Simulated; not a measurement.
Set up this calculation, as the native input.

- Task: single point
- Functional: PBEsol
- Potentials or basis: built-in PAW
- Cutoff: 420 eV (not typed: the program's choice for these potentials)
- k mesh: 10 × 10 × 10
- Occupations: fermi-dirac, width 0.1 eV
- Spin: spin-orbit coupling, no magnetisation
- Hubbard terms: Zr d U = 4 eV
- Hubbard projectors: ortho-atomic
- Double counting: fll

The system is ZrB.

```
Zr B
1.0
     0.00000    2.32500    2.32500
     2.32500    0.00000    2.32500
     2.32500    2.32500    0.00000
Zr B
1 1
Direct
  0.00000 0.00000 0.00000
  0.50000 0.50000 0.50000
```

The input as run:

input.yaml

```yaml
crystal:
  lattice:
    - [0.0, 2.325, 2.325]
    - [2.325, 0.0, 2.325]
    - [2.325, 2.325, 0.0]
  atoms:
    - { symbol: Zr, position: [0.0, 0.0, 0.0] }
    - { symbol: B, position: [0.5, 0.5, 0.5] }
hamiltonian:
  xc: pbesol
  pseudopotentials: { kind: paw_fr }
  hubbard:
    sites: [{ species: Zr, l: d, u_eff: 4.0 }]
    projectors: ortho-atomic
    double_counting: fll
magnetization:
  noncollinear: true
  spin_orbit: true
kpoints:
  mp_grid: { grid: [10, 10, 10] }
scf:
  occupations: { method: fermi_dirac, width: 0.1 }
output:
  forces: true
  stress: true
  eigenvalues: true
```

Potentials or basis: built-in PAW.

Run with:

```bash
$ dft run input.yaml --threads 1 --pin off --max-ram 2560MiB --backend cpu --events-out ev --progress --plain --runs-dir out
```

It gave:

* Pressure: 36.0 GPa
* Band gap on the k mesh: none (metal or under the smearing width)

Caveat: the pressure on the cell as given is tens of GPa; U without spin polarisation on a metal has little footing; the PAW data sets come from PBE, with cores solved anew for the run's functional, which leaves a small shift of forces and pressure; the U is typed as a test and isn't derived for this compound.

It took 12 s on 1 thread of Arm Neoverse N1 (shared host), peak memory 0.43 GiB.
